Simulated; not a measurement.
# MoPd (P-6m2) in the unnamed code: convergence with scf exx energy threshold

Aim: find how far scf exx energy threshold must go before the results for MoPd settle, at HSE06. This setting moves, with any that are tied to it; all else stays.

Program: the unnamed code. These are calculated values, not measurements. Logs are shortened: lines on timing, memory, paths and dates and some standing lists are left out, and cuts for length are marked.

## Step 1: The structure

Symmetry: P-6m2, No. 187, hexagonal system. The conventional cell has a = 2.794 Å, b = 2.794 Å, c = 4.566 Å, α = 90.00°, β = 90.00°, γ = 120.00°. Around Pd (site symmetry -6m2) lie 6 Pd at 2.79 Å and 6 Mo at 2.80 Å. Mo (site symmetry -6m2) has 6 Mo at 2.79 Å and 6 Pd at 2.80 Å as nearest neighbours.

The cell comes from a database or a generator and needn't be the stable form of this composition.

## Step 2: With scf exx energy threshold 0.01

Input file input.yaml:

```yaml
crystal:
  lattice:
    - [2.7938960766, 0.0, 0.0]
    - [-1.3969480383, 2.4195849779, 0.0]
    - [0.0, 0.0, 4.566371]
  atoms:
    - { symbol: Pd, position: [0.3333333333, 0.6666666667, 0.0] }
    - { symbol: Mo, position: [0.6666666667, 0.3333333333, 0.5] }
hamiltonian:
  xc: hse06
  pseudopotentials: { kind: paw }
kpoints:
  mp_grid: { grid: [6, 6, 3] }
scf:
  occupations: { method: fermi_dirac, width: 0.05 }
  exx: { energy_threshold: 0.01 }
output:
  forces: true
  stress: true
  eigenvalues: true
```

Potentials or basis: unnamed-code PAW.

Started as:

```sh
$ dft run input.yaml --threads 2 --pin off --max-ram 5632MiB --backend cpu --events-out ev --progress --plain --runs-dir out
```

Log:

```text
Warning: output.stress: scf.convergence.dr2_threshold = 1e-7 eV (the SCF's general default) is looser than the 2e-10 eV advised for a printed stress (1e-10 eV for each atom of the cell: 2). What an SCF threshold leaves in a stress goes as its square root, and in the free energy as the threshold itself, and one threshold admits the most on a small cell: of the crystals measured, under no hybrid functional and no lock of the moments, on runs that ended without the residual-converged pass, on stresses that held no estimate of that error, the worst erred by over 100 MPa in a component at 1e-7 eV an atom and by under 5 at 1e-10. Set scf.convergence.dr2_threshold to 2e-10 eV or tighter. The threshold is an SCF's pass mark: one that does not reach it within its budget of iterations ends unconverged, or closes short of it on a stop that the run arms, and scf.convergence.dr2_threshold's page says what that costs each kind of run
Warning: output.stress: scf.exx.energy_threshold = 1e-2 eV is looser than the 2e-8 eV advised for a stress under a hybrid functional (1e-8 eV for each atom of the cell: 2). Every SCF of the exchange loop can meet its threshold on dr2 while the loop round them stops early: no threshold on dr2 bounds what that leaves in the stress. Set scf.exx.energy_threshold to 2e-8 eV or tighter. The threshold is the loop's pass mark: a loop that does not reach it within its budget of cycles ends unconverged, and scf.exx.energy_threshold's page has the law
Warning: RAYON_NUM_THREADS=2 ignored (pool sized by the plan → 2); use --threads N
Engine: dft, aarch64-unknown-linux-gnu
Pseudopotentials: kind: paw
Pseudopotential: Pd, paw, valence charge 18, recommended cutoff 420 eV (normal), Pd.paw
Pseudopotential: Mo, paw, valence charge 14, recommended cutoff 420 eV (normal), Mo.paw
Functional definition: HSE06
  parameter a = 0.25
  parameter omega = 0.11/bohr
  exchange = pbe_x - a*pbe_x_sr(omega) + a*exact_x_sr(omega)
  correlation = pbe_c
Crystal: 2 atoms, lattice volume = 30.869 Å³
Basis set: ecut = 420 eV, 603 PW (Γ), exchange–correlation on 40×40×64 points (8 copies of the dense FFT grid, shifted against one another)
Bands: 20, of which v1, the nominal top of the filled ones, is band 16 counted from 1 (15 counted from 0)
Symmetry: 12 space group operations
Space group: P-6m2 (ITA 187), of the structure as read, at distance tolerance 3.1e-5 Å
k-points: 14 of 108 (time reversal used)
Non-local potential: Pd, projectors of the file, l = 0: 2, l = 1: 2, l = 2: 2, l = 3: 1
Non-local potential: Mo, projectors of the file, l = 0: 3, l = 1: 2, l = 2: 2, l = 3: 1
PAW form: soft (Blöchl's): semilocal exchange-correlation on the pseudo side does not see the compensation charge
PAW frozen core: Pd, regenerated for the run's functional, and the local potential with it (the file was generated under x = pbe(κ = 0.804, μ = 0.2195149727645171), c = pbe(β = 0.06672455060314922))
PAW frozen core: Mo, regenerated for the run's functional, and the local potential with it (the file was generated under x = pbe(κ = 0.804, μ = 0.2195149727645171), c = pbe(β = 0.06672455060314922))
PAW one-centre angular grid: Pd, 590 points (default); XC on 64 Gauss nodes
PAW one-centre angular grid: Mo, 590 points (default); XC on 64 Gauss nodes
Initial density: superposition of atomic densities (neutral atoms: chi_scale 0, normalization atom), corrected by the library's trained network
Initial wavefunctions: pseudopotential atomic-orbital guess
Functional: x = pbe(κ = 0.804, μ = 0.2195149727645171), c = pbe(β = 0.06672455060314922), warm-up for x = pbe(κ = 0.804, μ = 0.2195149727645171) + 0.25 (exact − pbe) at short range (hse, ω = 0.20786987370883472 Å⁻¹), c = pbe(β = 0.06672455060314922); HSE06 as pw.x's `hse` composes it (authors' and Libxc's form: `xc: wpbeh`)
SCF iter   1: F=—  HF=-11928.743131 eV  |F-HF|=—  |Δ(HF+E_count)|=         —  Δρ=8.55e-3  dr2=9.59e-3  ethr=1.77e-3  ⟨swp⟩=6.4  Hψ=1066  notcnv=0
preconditioner: auto → none  [insulator: Δε(μ)=0.184 eV  Ē_g=5.834 eV  σ=0.050 eV  W_gap=0.64  n_scr=8 (ndim 8)  ℏωp=26.7 eV  f_vac=0.000  D(μ)=2.85/eV (n_scr^D=34)]
SCF iter   2: F=—  HF=-11928.742637 eV  |F-HF|=—  |Δ(HF+E_count)|=   4.94e-4  Δρ=3.92e-3  dr2=1.41e-3  ethr=3.00e-5  ⟨swp⟩=3.0  Hψ=610  notcnv=0
iter 3 solved again at ethr=3.68e-7 eV; its pass at ethr=4.40e-6 eV (dr2=1.18e-4 eV) is discarded
SCF iter   3: F=—  HF=-11928.742988 eV  |F-HF|=—  |Δ(HF+E_count)|=   3.51e-4  Δρ=1.02e-3  dr2=1.14e-4  ethr=3.68e-7  ⟨swp⟩=2.4  Hψ=1042  notcnv=0
[... 15 lines left out ...]
SCF iter   3: F=—  HF=-11932.884007 eV  |F-HF|=—  |Δ(HF+E_count)|=   7.81e-1  Δρ=8.32e-3  dr2=2.92e-2  ethr=2.23e-3  ⟨swp⟩=3.4  Hψ=727  notcnv=0
SCF iter   4: F=—  HF=-11932.877355 eV  |F-HF|=—  |Δ(HF+E_count)|=   6.65e-3  Δρ=2.75e-3  dr2=2.03e-3  ethr=8.51e-5  ⟨swp⟩=3.0  Hψ=669  notcnv=0
SCF iter   5: F=—  HF=-11932.876641 eV  |F-HF|=—  |Δ(HF+E_count)|=   7.14e-4  Δρ=9.36e-4  dr2=1.96e-4  ethr=5.55e-6  ⟨swp⟩=2.9  Hψ=545  notcnv=0
SCF iter   6: F=—  HF=-11932.876596 eV  |F-HF|=—  |Δ(HF+E_count)|=   4.47e-5  Δρ=3.13e-4  dr2=6.27e-5  ethr=5.02e-7  ⟨swp⟩=3.0  Hψ=699  notcnv=0
SCF iter   7: F=-11932.876579 eV  HF=-11932.876585 eV  |F-HF|=6.19e-6  |Δ(HF+E_count)|=   1.14e-5  Δρ=1.14e-4  dr2=7.07e-6  ethr=1.89e-7  ⟨swp⟩=2.6  Hψ=528  notcnv=0
SCF 2 stopped early in 7 iterations: F = -11932.876579 eV  dr2 = 7.07e-6
hybrid outer 1: dexx = +1.208e-2 eV, tail = 4.82e-5 eV
Exchange kernel: α = 0.2500, screened, ω = 0.2079 Å⁻¹, Wigner–Seitz truncation, v(0) = 1027.8146 eV·Å³, q-mesh 6×6×3, nearest image of the exchange supercell L = 13.70 Å, pair-density grid 15×15×20, without the augmentation charges, whose exchange is taken in its separable form by FFT convolution over the k-point mesh (sized by the pseudopotential files, 18×18×32 at the most), smooth part of the exact exchange by density-matrix convolution
Frozen-core exchange: fock
SCF iter   1: F=—  HF=-11932.876804 eV  |F-HF|=—  |Δ(HF+E_count)|=         —  Δρ=1.89e-4  dr2=1.02e-5  ethr=7.53e-7  ⟨swp⟩=3.6  Hψ=656  notcnv=0
preconditioner: auto → none  [insulator: Δε(μ)=0.244 eV  Ē_g=6.909 eV  σ=0.050 eV  W_gap=0.72  n_scr=8 (ndim 8)  ℏωp=26.7 eV  f_vac=0.000  D(μ)=2.65/eV (n_scr^D=34)]
SCF iter   2: F=—  HF=-11932.876810 eV  |F-HF|=—  |Δ(HF+E_count)|=   5.74e-6  Δρ=2.85e-4  dr2=5.41e-5  ethr=3.15e-8  ⟨swp⟩=3.0  Hψ=628  notcnv=0
SCF iter   3: F=—  HF=-11932.876803 eV  |F-HF|=—  |Δ(HF+E_count)|=   6.64e-6  Δρ=5.69e-5  dr2=2.44e-7  ethr=3.15e-8  ⟨swp⟩=3.0  Hψ=600  notcnv=0
SCF iter   4: F=-11932.876803 eV  HF=-11932.876803 eV  |F-HF|=7.65e-8  |Δ(HF+E_count)|=   1.84e-8  Δρ=1.50e-5  dr2=8.40e-8  ethr=7.05e-10  ⟨swp⟩=3.0  Hψ=619  notcnv=0
SCF 3 converged in 4 iterations: F = -11932.876803 eV  dr2 = 8.40e-8
  Residual-converged pass: ⟨swp⟩=3.0  Hψ=585  notcnv=0  max |occ|·‖R‖ = 6.2e-6 eV (tolerance 6.7e-6 eV)  dr2=8.43e-8  dr2_onsite=2.43e-9  max |Δocc| = 9.7e-12
hybrid outer 2: dexx = +1.229e-6 eV, tail = 2.09e-7 eV, Δε = 2.03e-3 eV (about 1.44e-4 eV left of the loop's levels)
hybrid SCF converged: 2 outer / 11 inner (+7 warm-up), last move |dexx| = 1.23e-6 eV, tail = 2.09e-7 eV
Stability not checked: this state was not tested for a lower state beside it, because the functional holds exact exchange (a hybrid, or Hartree-Fock), whose exchange loop this test does not read (fock_operator; see scf.lower_state_search)
Free energy (F): -11932.876803 eV
Frozen-core exchange: fock
Harris-Foulkes:  -11932.876803 eV  (|F-HF|=7.65e-8)
Internal energy: -11932.856282 eV  (E = F + TS)
E sigma→0 (E₀):  -11932.866543 eV
Entropy (-TS):   -0.020521 eV (-10.261 meV/atom)
Fermi energy:    20.023718 eV
--- Per-component energies (eV) ---
  E_band       = -276.759690
  E_kinetic    = 952.918519
  E_local      = -2666.039030  (includes V_loc(G=0)·N_el)
  E_nonlocal   = 356.732055
  E_hartree    = 1032.370350
  E_xc         = -282.098908
  E_vxc        = -349.857184  (∫ρ·V_xc dr)
  E_exx        = -112.001677  (= α·E_x^exact, valence–valence)
  E_paw        = -6912.198319  (= ΣΔE_a)
  E_vpaw       = -411.244760  (= ΣTr[D̂ρ^β])
  E_aug_tail   = 0.000265  (compensation charges beyond the density's cutoff)
  E_ewald      = -4301.544350
  E_core_change = -0.995184  (= ΣΔE_core)
  E_smearing   = -0.020521  (= −TS)
  E_closure    = -0.000003  (closes the sum)
  Σ components = -11932.876803   (vs F -11932.876803, Δ=1.82e-12)
--- Forces (eV/Å), atoms counted from 1 ---
  atom   1  Pd     0.00000000    -0.00000000     0.00000000
  atom   2  Mo     0.00000000    -0.00000000     0.00000000
  max |Σ_I F_I| component: 2.31e-17 eV/Å
--- Stress (GPa, compression-positive) ---
      -10.136938       0.000000       0.000000
        0.000000     -10.136938       0.000000
        0.000000       0.000000      -5.719222
  P = ⅓ Tr σ = -8.6644 GPa (-86.644 kbar)
--- Band table (eV; the first three rows and the last of 14) ---
  k-point 0: bands = ["-69.4419", "-45.2546", "-33.9359", "-33.5648", "-33.5648", "-18.0046", "-17.1256", "-17.1256", "11.7663", "13.5860", "15.9697", "15.9697", "17.0876", "17.1635", "17.1635", "19.4197", "19.4197", "20.7581", "22.8943", "22.8943"]
  k-point 1: bands = ["-69.4419", "-45.2561", "-33.9295", "-33.5650", "-33.5650", "-18.0271", "-17.1263", "-17.1263", "12.8486", "13.8214", "15.8841", "15.8841", "16.3985", "17.0211", "17.0211", "18.5696", "19.8178", "19.8178", "22.8838", "22.8838"]
  k-point 2: bands = ["-69.4335", "-45.2066", "-33.9257", "-33.6433", "-33.5853", "-17.9543", "-17.4568", "-17.1984", "12.7546", "14.1726", "15.5950", "16.2475", "16.5638", "16.9153", "17.6342", "18.9589", "19.2596", "20.4750", "22.8664", "25.4987"]
  k-point 13: bands = ["-69.4039", "-45.0349", "-33.8911", "-33.7907", "-33.7884", "-18.0090", "-18.0045", "-17.7724", "14.7692", "14.8071", "15.1023", "15.6457", "15.8209", "18.2906", "18.8500", "19.6613", "20.5269", "22.3014", "27.3155", "28.8063"]
```

Run time: 12 s. Hardware: 2 threads of Arm Neoverse V1, shared host; peak memory 0.79 GiB.

Results:

| Quantity | Value |
| --- | --- |
| Free energy | -11932.8768 eV |
| Pressure | -8.7 GPa |
| Band gap on the k mesh | none (metal or under the smearing width) |

## Step 3: With scf exx energy threshold 0.001

input.yaml, as its differences from that of step 2:

```diff
@@ -15,3 +15,3 @@
   occupations: { method: fermi_dirac, width: 0.05 }
-  exx: { energy_threshold: 0.01 }
+  exx: { energy_threshold: 0.001 }
 output:
```

Potentials or basis: unnamed-code PAW.

Started as:

```sh
$ dft run input.yaml --threads 2 --pin off --max-ram 5632MiB --backend cpu --events-out ev --progress --plain --runs-dir out
```

Run time: 12 s. Hardware: 2 threads of Arm Neoverse V1, shared host; peak memory 0.79 GiB.

Results:

```
Free energy            : -11932.8768 eV
Pressure               : -8.7 GPa
Band gap on the k mesh : none (metal or under the smearing width)
```

## Step 4: With scf exx energy threshold 0.0001

input.yaml, as its differences from that of step 3:

```diff
@@ -15,3 +15,3 @@
   occupations: { method: fermi_dirac, width: 0.05 }
-  exx: { energy_threshold: 0.001 }
+  exx: { energy_threshold: 0.0001 }
 output:
```

Started as:

```sh
$ dft run input.yaml --threads 2 --pin off --max-ram 5632MiB --backend cpu --events-out ev --progress --plain --runs-dir out
```

It took 12 s on 2 threads of Arm Neoverse V1, shared host; peak memory 0.79 GiB.

What came out:

- Free energy: -11932.8768 eV
- Pressure: -8.7 GPa
- Band gap on the k mesh: none (metal or under the smearing width)

## Step 5: With scf exx energy threshold 1e-05

input.yaml, as its differences from that of step 4:

```diff
@@ -15,3 +15,3 @@
   occupations: { method: fermi_dirac, width: 0.05 }
-  exx: { energy_threshold: 0.0001 }
+  exx: { energy_threshold: 1.0e-05 }
 output:
```

Started as:

```sh
$ dft run input.yaml --threads 2 --pin off --max-ram 5632MiB --backend cpu --events-out ev --progress --plain --runs-dir out
```

It took 13 s on 2 threads of Arm Neoverse V1, shared host; peak memory 0.79 GiB.

It converged, with:

```yaml
Free_energy: -11932.8768 eV
Pressure: -8.7 GPa
Band_gap_on_the_k_mesh: none (metal or under the smearing width)
```

## Step 6: With scf exx energy threshold 1e-06

input.yaml, as its differences from that of step 5:

```diff
@@ -15,3 +15,3 @@
   occupations: { method: fermi_dirac, width: 0.05 }
-  exx: { energy_threshold: 1.0e-05 }
+  exx: { energy_threshold: 1.0e-06 }
 output:
```

Potentials or basis: unnamed-code PAW.

Started as:

```sh
$ dft run input.yaml --threads 2 --pin off --max-ram 5632MiB --backend cpu --events-out ev --progress --plain --runs-dir out
```

It took 13 s on 2 threads of Arm Neoverse V1, shared host; peak memory 0.79 GiB.

Results (log left out):

```yaml
Free_energy: -11932.8768 eV
Pressure: -8.7 GPa
Band_gap_on_the_k_mesh: none (metal or under the smearing width)
```

## Step 7: With scf exx energy threshold 1e-07

input.yaml, as its differences from that of step 6:

```diff
@@ -15,3 +15,3 @@
   occupations: { method: fermi_dirac, width: 0.05 }
-  exx: { energy_threshold: 1.0e-06 }
+  exx: { energy_threshold: 1.0e-07 }
 output:
```

Started as:

```sh
$ dft run input.yaml --threads 2 --pin off --max-ram 5632MiB --backend cpu --events-out ev --progress --plain --runs-dir out
```

It took 14 s on 2 threads of Arm Neoverse V1, shared host; peak memory 0.8 GiB.

It converged, with:

- Free energy: -11932.8768 eV
- Pressure: -8.7 GPa
- Band gap on the k mesh: none (metal or under the smearing width)

## Step 8: Result

```csv
scf exx energy threshold,"energy less the tightest run, at zero smearing (meV/atom)",SCF cycles,CPU time (s),peak memory (GiB)
0.01,0.00,18,23,0.79
0.001,0.00,18,23,0.79
0.0001,0.00,18,23,0.79
1e-05,0.00,19,24,0.79
1e-06,0.00,19,23,0.79
1e-07,0.00,23,26,0.8
```

Against the tightest run, the energy stays within 1 meV/atom from 0.01 on. The tightest run that finished is the yardstick and may itself not be fully converged.

Caveats: all runs use coarse meshes; the PAW data sets come from PBE, with cores solved anew for the run's functional, which leaves a small shift of forces and pressure; the thresholds are loose for stress.
